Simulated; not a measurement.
Program: an electronic-structure code.

Input file:

```yaml
crystal:
  lattice:
    - [-3.921617, -2.264147, 5.100133]
    - [3.921617, -2.264147, 5.100133]
    - [0.0, 4.528293, 5.100133]
  atoms:
    - { symbol: K, position: [0.13921895, 0.28436266, 0.22065457] }
    - { symbol: Ru, position: [-0.05284095, 0.00236742, -0.0200902] }
    - { symbol: F, position: [0.53229669, 0.46072918, 0.64417866] }
    - { symbol: F, position: [0.49236138, 0.8421725, 0.33937939] }
    - { symbol: F, position: [0.01882552, 0.71330927, 0.06485031] }
    - { symbol: F, position: [0.12066084, -0.04308077, 0.70065221] }
    - { symbol: F, position: [0.73892188, 0.01913745, -0.13869221] }
    - { symbol: F, position: [0.75556863, 0.45756249, 0.29551505] }
    - { symbol: K, position: [0.77130796, 0.76464342, 0.6592075] }
    - { symbol: Ru, position: [0.46071876, 0.56545176, 0.37245455] }
    - { symbol: F, position: [0.74639383, 1.06993488, 0.22439191] }
    - { symbol: F, position: [0.99523645, 0.30106415, 0.83428988] }
    - { symbol: F, position: [0.35207417, 0.2642287, 0.4938709] }
    - { symbol: F, position: [0.43049186, 0.60198502, 0.09551437] }
    - { symbol: F, position: [0.1939024, 0.70140512, 0.49021826] }
    - { symbol: F, position: [0.20371492, 0.98162473, 1.03152894] }
basis:
  ecutwfc: 420.0
kpoints:
  mp_grid: { grid: [2, 2, 2] }
hamiltonian:
  xc: pbesol
scf:
  occupations: { method: fermi_dirac, width: 0.002 }
  lower_state_search: "off"
  max_iter: 70
md:
  timestep: 2
  n_steps: 20
  ensemble: npt_langevin
  temperature: 1400.0
  initial_velocities: maxwell_boltzmann
  seed: 763319
  friction: 0.005
  pressure: 1.0
  fix_cell: [shape]
```

Command:

```bash
$ dft run input.yaml --threads 1 --pin off --max-ram 3072MiB --backend cpu --events-out ev --progress --plain --runs-dir out
```

What happens?

The calculation stopped without meeting its thresholds.

```
[...]
Error: did not converge after 70 iterations: dr2 = 3.22e-7 (threshold 1.60e-8), under the density mixer `msr1`, which `scf.mixing.algorithm: auto` chose by the deck's other keys (type `scf.mixing.algorithm: msr1` to keep it); raise `scf.max_iter`, which need not help a stalled SCF, or adjust the mixing (`scf.mixing`) or, under a smearing, its width (`scf.occupations.width`, in either direction: another width is another result); this run sums exchange and correlation on more points than the …
```

Time and hardware: the PBEsol dynamics run behind this (16 atoms in its input) lasted 69 s of wall time on one thread of Intel Xeon Platinum 8488C (Sapphire Rapids), with a peak memory of 0.66 GiB. The host was shared, so the time is rough. The program was a development build.
